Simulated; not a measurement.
The system is KPbO3.

```xyz
5
Lattice="4.3608 0.0000 0.0000 0.0000 4.3608 0.0000 0.0000 0.0000 4.3608" Properties=species:S:1:pos:R:3 pbc="T T T"
Pb    2.1804    2.1804    2.1804
K     0.0000    0.0000    0.0000
O     0.0000    2.1804    2.1804
O     2.1804    0.0000    2.1804
O     2.1804    2.1804    0.0000
```

The cell comes from a database or a generator and needn't be the stable form of this composition.

- Program: an electronic-structure code
- Task: relaxation of cell and atoms
- Functional: PBEsol
- Potentials or basis: built-in PAW
- Cutoff: 420 eV (not typed: the program's choice for these potentials)
- k mesh: 6 × 6 × 6
- Occupations: fermi-dirac, width 0.05 eV
- Spin: no spin polarisation

At the start: volume 16.59 Å³/atom.

**Question.** Where does the relaxation end?

**Answer.** It ends after 6 steps and the volume is 15.62 Å³/atom (-5.8 %); space group Pm-3m (No. 221, to 0.05 Å).

Step by step:
```
step  energy change (eV)  largest force (eV/Å)  volume (Å³)
   1              0.0000                0.0000        82.93
   2             -0.0778                0.0000        78.52
   3             -0.0787                0.0000        78.28
   4             -0.0681                0.0000        78.28
   5             -0.0689                0.0000        78.08
   6             -0.0684                0.0000        78.08
```

Final structure:
```xyz
5
Lattice="4.2741 0.0000 0.0000 0.0000 4.2741 0.0000 0.0000 0.0000 4.2741" Properties=species:S:1:pos:R:3 pbc="T T T"
Pb    2.1371    2.1371    2.1371
K     0.0000    0.0000    0.0000
O     0.0000    2.1371    2.1371
O     2.1371    0.0000    2.1371
O     2.1371    2.1371    0.0000
```

Caveat: the plane-wave basis is chosen anew once the cell has moved, so the energies of steps on either side of that aren't comparable; the pressure holds a Pulay correction of +0.5 GPa for the finite cutoff; an odd number of electrons without spin polarisation forces a metal; a magnetic or distorted state may lie lower; the PAW data sets come from PBE, with cores solved anew for the run's functional, which leaves a small shift of forces and pressure.

Run time: a run of the PBEsol cell relaxation behind this (5 atoms in its input) needed 12 s (wall time) on one thread of Intel Xeon at 2.3 GHz, with a peak memory of 0.41 GiB. Command: `dft run input.yaml --threads 1 --pin off --max-ram 3584MiB --backend cpu --events-out ev --progress --plain --runs-dir out`. The host was shared, so the time is rough. The program was a development build.
